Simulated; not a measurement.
# AgO: levels at named points, part 2 of 2

Aim: the gap, band edges and levels at named points of AgO.

unnamed code; DFT PBEsol, scalar-relativistic, plane waves, PAW. Steps at another level of theory say so in their titles or inputs.

### 4 Levels with HSE06

input.yaml

```yaml
crystal:
  lattice:
    - [5.7529271871, 0.0, -0.0355780708]
    - [0.0, 3.5344048325, 0.0]
    - [-1.6675667444, 0.0, 5.25630024]
  atoms:
    - { symbol: Ag, position: [0.0, 0.0, 0.0] }
    - { symbol: Ag, position: [0.0, 0.5, 0.5] }
    - { symbol: Ag, position: [0.5, 0.0, 0.5] }
    - { symbol: Ag, position: [0.5, 0.5, 0.0] }
    - { symbol: O, position: [0.2913712742, 0.330587708, 0.2167147729] }
    - { symbol: O, position: [0.7086287258, 0.830587708, 0.2832852271] }
    - { symbol: O, position: [0.7086287258, 0.669412292, 0.7832852271] }
    - { symbol: O, position: [0.2913712742, 0.169412292, 0.7167147729] }
basis:
  ecutwfc: 420
kpoints:
  mp_grid: { grid: [4, 4, 4] }
  band_path:
    path:
      - [0.0, 0.0, 0.0]
      - [0.0, 0.5, 0.0]
      - [0.0, 0.5, 0.5]
      - [0.0, 0.0, 0.5]
      - [-0.5, 0.0, 0.5]
      - [-0.5, 0.5, 0.5]
      - [-0.5, 0.5, 0.0]
      - [-0.5, 0.0, 0.0]
      - [0.257812, 0.174479, -0.341146]
    npoints: 1
hamiltonian:
  xc: hse06
scf:
  occupations: { method: gaussian, width: 0.01 }
  n_extra_bands: 7
output:
  eigenvalues: true
```

On the command line:

```
> dft run input.yaml --threads 4 --pin off --max-ram 10240MiB --backend cpu --events-out ev --progress --plain --runs-dir out
```

The program printed:

```text
Warning: RAYON_NUM_THREADS=4 ignored (pool sized by the plan → 4); use --threads N
scf.n_extra_bands = 7 over 50 filled bands (N_el = 100.0): the run solves 57 bands
Engine: dft, x86_64-unknown-linux-gnu
Pseudopotentials: kind: paw
Pseudopotential: Ag, paw, valence charge 19, recommended cutoff 420 eV (normal), Ag.paw
Pseudopotential: O, paw, valence charge 6, recommended cutoff 420 eV (normal), O.paw
Functional definition: HSE06
  parameter a = 0.25
  parameter omega = 0.11/bohr
  exchange = pbe_x - a*pbe_x_sr(omega) + a*exact_x_sr(omega)
  correlation = pbe_c
Crystal: 8 atoms, lattice volume = 106.668 Å³
Basis set: ecut = 420 eV, 2073 PW (Γ)
Bands: 57, of which v1, the nominal top of the filled ones, is band 50 counted from 1 (49 counted from 0)
Symmetry: 4 space group operations
Space group: P21/c (ITA 14), of the structure as read, at distance tolerance 4.7e-5 Å
k-points: 30 of 64
Non-local potential: Ag, projectors of the file, l = 0: 3, l = 1: 2, l = 2: 2, l = 3: 1
Non-local potential: O, projectors of the file, l = 0: 2, l = 1: 2, l = 2: 1
PAW form: soft (Blöchl's): semilocal exchange-correlation on the pseudo side does not see the compensation charge
PAW frozen core: Ag, regenerated for the run's functional, and the local potential with it (the file was generated under x = pbe(κ = 0.804, μ = 0.2195149727645171), c = pbe(β = 0.06672455060314922))
PAW frozen core: O, regenerated for the run's functional, and the local potential with it (the file was generated under x = pbe(κ = 0.804, μ = 0.2195149727645171), c = pbe(β = 0.06672455060314922))
PAW one-centre angular grid: Ag, 590 points (default); XC on 96 Gauss nodes
PAW one-centre angular grid: O, 110 points (default); XC on 96 Gauss nodes
Initial density: superposition of atomic densities (neutral atoms: chi_scale 0, normalization atom), corrected by the library's trained network
Initial wavefunctions: pseudopotential atomic-orbital guess
Functional: x = pbe(κ = 0.804, μ = 0.2195149727645171), c = pbe(β = 0.06672455060314922), warm-up for x = pbe(κ = 0.804, μ = 0.2195149727645171) + 0.25 (exact − pbe) at short range (hse, ω = 0.20786987370883472 Å⁻¹), c = pbe(β = 0.06672455060314922); HSE06 as pw.x's `hse` composes it (authors' and Libxc's form: `xc: wpbeh`)
SCF iter   1: F=—  HF=-32622.523906 eV  |F-HF|=—  |Δ(HF+E_count)|=         —  Δρ=1.12e-2  dr2=1.15e-1  ethr=1.77e-3  ⟨swp⟩=6.4  Hψ=6727  notcnv=0
preconditioner: auto → none  [insulator: Δε(μ)=0.229 eV  Ē_g=9.644 eV  σ=0.010 eV  W_gap=1.00  n_scr=34 (ndim 8)  ℏωp=29.6 eV  f_vac=0.001  D(μ)=0.00/eV (n_scr^D=0)]
iter 2 solved again at ethr=5.21e-6 eV; its pass at ethr=1.15e-4 eV (dr2=5.21e-3 eV) is discarded
SCF iter   2: F=—  HF=-32622.501282 eV  |F-HF|=—  |Δ(HF+E_count)|=   2.26e-2  Δρ=3.14e-3  dr2=4.79e-3  ethr=5.21e-6  ⟨swp⟩=3.7  Hψ=7217  notcnv=0  defer=8
SCF iter   3: F=—  HF=-32622.500327 eV  |F-HF|=—  |Δ(HF+E_count)|=   9.55e-4  Δρ=9.51e-4  dr2=4.49e-4  ethr=4.79e-6  ⟨swp⟩=4.0  Hψ=3583  notcnv=0  defer=12
SCF iter   4: F=—  HF=-32622.500278 eV  |F-HF|=—  |Δ(HF+E_count)|=   4.88e-5  Δρ=1.59e-4  dr2=1.45e-5  ethr=4.49e-7  ⟨swp⟩=3.1  Hψ=3631  notcnv=0  defer=2
SCF iter   5: F=-32622.500279 eV  HF=-32622.500279 eV  |F-HF|=2.61e-7  |Δ(HF+E_count)|=   7.33e-7  Δρ=4.68e-5  dr2=9.42e-7  ethr=1.45e-8  ⟨swp⟩=3.1  Hψ=4360  notcnv=0  defer=1
SCF 1 stopped early in 5 iterations: F = -32622.500279 eV  dr2 = 9.42e-7
Initial density: handed on by an earlier stage of this run
Initial wavefunctions: those handed on with the density
Functional: x = pbe(κ = 0.804, μ = 0.2195149727645171) + 0.25 (exact − pbe) at short range (hse, ω = 0.20786987370883472 Å⁻¹), c = pbe(β = 0.06672455060314922); HSE06 as pw.x's `hse` composes it (authors' and Libxc's form: `xc: wpbeh`)
Exchange kernel: α = 0.2500, screened, ω = 0.2079 Å⁻¹, Wigner–Seitz truncation, v(0) = 1037.0935 eV·Å³, q-mesh 4×4×4, nearest image of the exchange supercell L = 14.14 Å, pair-density grid 32×20×30, without the augmentation charges, whose exchange is taken in its separable form by FFT convolution over the k-point mesh (sized by the pseudopotential files, 40×24×36 at the most), smooth part of the exact exchange by density-matrix convolution
Frozen-core exchange: fock
SCF iter   1: F=—  HF=-32632.999661 eV  |F-HF|=—  |Δ(HF+E_count)|=         —  Δρ=1.79e-2  dr2=3.28e-1  ethr=9.42e-9  ⟨swp⟩=9.2  Hψ=9773  notcnv=0
preconditioner: auto → none  [insulator: Δε(μ)=0.942 eV  Ē_g=11.677 eV  σ=0.010 eV  W_gap=1.00  n_scr=34 (ndim 8)  ℏωp=29.6 eV  f_vac=0.000  D(μ)=0.00/eV (n_scr^D=0)]
SCF iter   2: F=—  HF=-32632.979850 eV  |F-HF|=—  |Δ(HF+E_count)|=   1.98e-2  Δρ=1.43e-2  dr2=3.10e-1  ethr=9.42e-9  ⟨swp⟩=6.0  Hψ=8553  notcnv=0
SCF iter   3: F=—  HF=-32632.921649 eV  |F-HF|=—  |Δ(HF+E_count)|=   5.82e-2  Δρ=4.97e-3  dr2=3.15e-2  ethr=9.42e-9  ⟨swp⟩=5.1  Hψ=7922  notcnv=0
SCF iter   4: F=—  HF=-32632.995110 eV  |F-HF|=—  |Δ(HF+E_count)|=   7.35e-2  Δρ=5.00e-3  dr2=2.15e-2  ethr=9.42e-9  ⟨swp⟩=5.0  Hψ=7675  notcnv=0
SCF iter   5: F=—  HF=-32632.990066 eV  |F-HF|=—  |Δ(HF+E_count)|=   5.04e-3  Δρ=1.26e-3  dr2=1.29e-3  ethr=9.42e-9  ⟨swp⟩=5.0  Hψ=7114  notcnv=0
SCF iter   6: F=—  HF=-32632.992069 eV  |F-HF|=—  |Δ(HF+E_count)|=   2.00e-3  Δρ=8.40e-4  dr2=2.66e-4  ethr=9.42e-9  ⟨swp⟩=4.2  Hψ=6199  notcnv=0
SCF iter   7: F=-32632.991983 eV  HF=-32632.991996 eV  |F-HF|=1.28e-5  |Δ(HF+E_count)|=   7.33e-5  Δρ=2.77e-4  dr2=5.76e-5  ethr=9.42e-9  ⟨swp⟩=3.9  Hψ=4796  notcnv=0
SCF 2 stopped early in 7 iterations: F = -32632.991983 eV  dr2 = 5.76e-5
hybrid outer 1: dexx = +9.194e-2 eV, tail = 3.48e-4 eV
Exchange kernel: α = 0.2500, screened, ω = 0.2079 Å⁻¹, Wigner–Seitz truncation, v(0) = 1037.0935 eV·Å³, q-mesh 4×4×4, nearest image of the exchange supercell L = 14.14 Å, pair-density grid 32×20×30, without the augmentation charges, whose exchange is taken in its separable form by FFT convolution over the k-point mesh (sized by the pseudopotential files, 40×24×36 at the most), smooth part of the exact exchange by density-matrix convolution
Frozen-core exchange: fock
SCF iter   1: F=—  HF=-32632.992619 eV  |F-HF|=—  |Δ(HF+E_count)|=         —  Δρ=3.29e-4  dr2=1.10e-4  ethr=1.74e-6  ⟨swp⟩=4.7  Hψ=3779  notcnv=0
preconditioner: auto → none  [insulator: Δε(μ)=0.936 eV  Ē_g=11.673 eV  σ=0.010 eV  W_gap=1.00  n_scr=34 (ndim 8)  ℏωp=29.6 eV  f_vac=0.004  D(μ)=0.00/eV (n_scr^D=0)]
iter 2 solved again at ethr=1.10e-9 eV; its pass at ethr=9.32e-8 eV (dr2=1.10e-6 eV) is discarded
SCF iter   2: F=—  HF=-32632.992598 eV  |F-HF|=—  |Δ(HF+E_count)|=   2.08e-5  Δρ=4.38e-5  dr2=3.20e-6  ethr=1.10e-9  ⟨swp⟩=3.0  Hψ=7483  notcnv=0
eigensolver tolerance schedule: the retry pair's looser diagonalisation over-reported the residual by 0.10 of it (diagonalisation noise at 0.10 of the residual, at the tolerance the schedule requests for it); recorded, not acted on — ethr = c·dr2/N_el stays at c = 1.0e-1
SCF iter   3: F=—  HF=-32632.992607 eV  |F-HF|=—  |Δ(HF+E_count)|=   8.46e-6  Δρ=4.47e-5  dr2=1.64e-6  ethr=9.94e-10  ⟨swp⟩=4.1  Hψ=4559  notcnv=0  defer=1
SCF iter   4: F=—  HF=-32632.992607 eV  |F-HF|=—  |Δ(HF+E_count)|=   3.47e-7  Δρ=5.54e-6  dr2=1.32e-7  ethr=9.94e-10  ⟨swp⟩=3.0  Hψ=3624  notcnv=0
SCF iter   5: F=-32632.992607 eV  HF=-32632.992607 eV  |F-HF|=3.62e-8  |Δ(HF+E_count)|=   4.60e-7  Δρ=1.00e-5  dr2=6.09e-8  ethr=2.50e-11  ⟨swp⟩=4.4  Hψ=4977  notcnv=0  defer=3
SCF 3 converged in 5 iterations: F = -32632.992607 eV  dr2 = 6.09e-8
hybrid outer 2: dexx = +1.332e-5 eV, tail = 3.54e-7 eV, Δε = 6.91e-3 eV (about 2.69e-4 eV left of the loop's levels)
NSCF: frozen V_eff on 9 k-points
hybrid SCF converged: 2 outer / 12 inner (+5 warm-up), last move |dexx| = 1.33e-5 eV, tail = 3.54e-7 eV
Stability not checked: this state was not tested for a lower state beside it, because the functional holds exact exchange (a hybrid, or Hartree-Fock), whose exchange loop this test does not read (fock_operator; see scf.lower_state_search)
Free energy (F): -32632.992609 eV
Frozen-core exchange: fock
Harris-Foulkes:  -32632.992609 eV  (|F-HF|=3.62e-8)
Internal energy: -32632.992609 eV  (E = F + TS)
E sigma→0 (E₀):  -32632.992609 eV
Fermi energy:    11.503153 eV
--- Per-component energies (eV) ---
  E_band       = -1455.741995
  E_kinetic    = 2804.060060
  E_local      = -11313.828634  (includes V_loc(G=0)·N_el)
  E_nonlocal   = 514.790555
  E_hartree    = 4947.629655
  E_xc         = -822.682872
  E_vxc        = -1037.535163  (∫ρ·V_xc dr)
  E_exx        = -393.770384  (= α·E_x^exact, valence–valence)
  E_paw        = -16061.591889  (= ΣΔE_a)
  E_vpaw       = -1530.968371  (= ΣTr[D̂ρ^β])
  E_aug_tail   = 0.010804  (compensation charges beyond the density's cutoff)
  E_ewald      = -12305.187880
  E_core_change = -2.422023  (= ΣΔE_core)
  E_smearing   = -0.000000  (= −TS)
  E_closure    = -0.000000  (closes the sum)
  Σ components = -32632.992609   (vs F -32632.992609, Δ=0.00e0)
--- Band table (eV; the first three rows and the last of 30) ---
  k-point 0: bands = ["-85.9872", "-85.9853", "-83.5429", "-83.5410", "-48.2712", "-48.2598", "-48.2477", "-48.2382", "-47.6999", "-47.6942", "-45.7898", "-45.7866", "-45.7323", "-45.7309", "-45.7042", "-45.6887", "-9.4866", "-8.7147", "-8.4526", "-8.3852", "3.1295", "3.2494", "3.5341", "3.8264", "4.1060", "5.4152", "5.6459", "5.6790", "5.9570", "6.1467", "6.2551", "6.7073", "6.8321", "7.0013", "7.1231", "7.2569", "7.5303", "7.8242", "7.8320", "8.0668", "8.0993", "8.1217", "8.3192", "8.3637", "8.4630", "8.8951", "9.1522", "9.2617", "10.4441", "11.0359", "12.9123", "13.7313", "14.0086", "16.7269", "17.1867", "19.7993", "20.7436"]
  k-point 1: bands = ["-85.9869", "-85.9856", "-83.5426", "-83.5412", "-48.2670", "-48.2588", "-48.2489", "-48.2423", "-47.6991", "-47.6951", "-45.7889", "-45.7866", "-45.7319", "-45.7308", "-45.7027", "-45.6916", "-9.3437", "-8.6919", "-8.5522", "-8.4910", "3.4281", "3.5312", "3.7618", "3.9699", "4.1747", "5.3123", "5.3164", "5.4266", "5.6170", "5.8427", "6.2627", "6.3821", "6.7842", "6.8357", "7.0591", "7.3731", "7.4263", "7.5881", "7.7776", "8.1779", "8.2180", "8.3123", "8.5193", "8.6137", "8.9446", "8.9564", "9.1307", "9.2722", "10.4849", "10.8150", "12.5762", "13.1741", "14.6115", "16.7588", "17.3899", "19.7532", "20.9379"]
  k-point 2: bands = ["-85.9863", "-85.9863", "-83.5419", "-83.5419", "-48.2590", "-48.2590", "-48.2495", "-48.2495", "-47.6971", "-47.6971", "-45.7873", "-45.7873", "-45.7311", "-45.7311", "-45.6978", "-45.6978", "-8.9801", "-8.9801", "-8.5788", "-8.5788", "3.7607", "3.7607", "4.3214", "4.3214", "4.6841", "4.6841", "4.8309", "4.8309", "5.4382", "5.4382", "6.1808", "6.1808", "6.9223", "6.9223", "6.9523", "6.9523", "7.5432", "7.5432", "7.8809", "7.8809", "8.4718", "8.4718", "8.5862", "8.5862", "9.0560", "9.0560", "9.6441", "9.6441", "10.4801", "10.4801", "12.4066", "12.4066", "15.8105", "15.8105", "18.6321", "18.6321", "21.2393"]
  k-point 29: bands = ["-85.9860", "-85.9860", "-83.5416", "-83.5416", "-48.2650", "-48.2650", "-48.2452", "-48.2452", "-47.7010", "-47.7010", "-45.7906", "-45.7906", "-45.7362", "-45.7362", "-45.6962", "-45.6962", "-8.9688", "-8.9688", "-8.4125", "-8.4125", "3.1478", "3.1478", "3.6664", "3.6664", "4.6307", "4.6307", "5.9813", "5.9813", "6.1309", "6.1309", "6.2202", "6.2202", "6.9522", "6.9522", "7.4296", "7.4296", "7.5098", "7.5098", "7.9013", "7.9013", "7.9929", "7.9929", "8.1239", "8.1239", "8.3328", "8.3328", "9.2435", "9.2435", "11.0038", "11.0038", "13.1527", "13.1527", "17.1774", "17.1774", "18.9528", "18.9528", "20.1003"]
```

It took 11 min on 4 threads of Intel Xeon at 2.50GHz (Skylake/Cascade Lake), shared host; peak memory 3.1 GiB.

Levels at named points, in eV from the top of the last band filled by count:

```tsv
point	band 48	band 49	band 50	band 51	band 52	band 53
Γ	-1.77	-0.59	0.00	1.88	2.70	2.97
Z	-1.53	-0.88	-0.88	2.15	2.15	6.31
D	-1.56	-0.66	-0.66	1.15	1.15	6.99
B	-1.39	-0.56	-0.56	1.37	1.37	4.77
A	-1.47	-1.07	-1.07	1.31	1.31	5.51
E	-1.79	-0.03	-0.03	2.12	2.12	6.14
C_2	-1.35	-0.34	-0.34	1.76	1.76	6.29
Y_2	-1.41	-0.95	-0.26	1.03	2.52	4.86
bottom*	-1.45	-0.69	-0.32	0.83	1.94	4.49
```

* Points where the relaxation's level has its edges, typed into the path; another level's edges can lie beside them.

### 5 The ladder

```tsv
level	k mesh	gap (eV)	least direct gap (eV)	top at	bottom at	CPU time (s)
PBEsol on the hybrid's mesh	4×4×4	0.00	0.43	Γ	(0.26, 0.17, -0.34)	25
HSE06	4×4×4	0.83	1.02	Γ	(0.26, 0.17, -0.34)	960
```

Gaps are by band count over the mesh and the named points; a gap of 0 means that the bands overlap or touch.

### 6 Summary of results

The summary covers parts 1 to 2.

| quantity | value |
| --- | --- |
| gap, HSE06 | 0.83 eV, indirect |

In words: At HSE06 the gap is 0.83 eV, from Γ to (0.26, 0.17, -0.34).
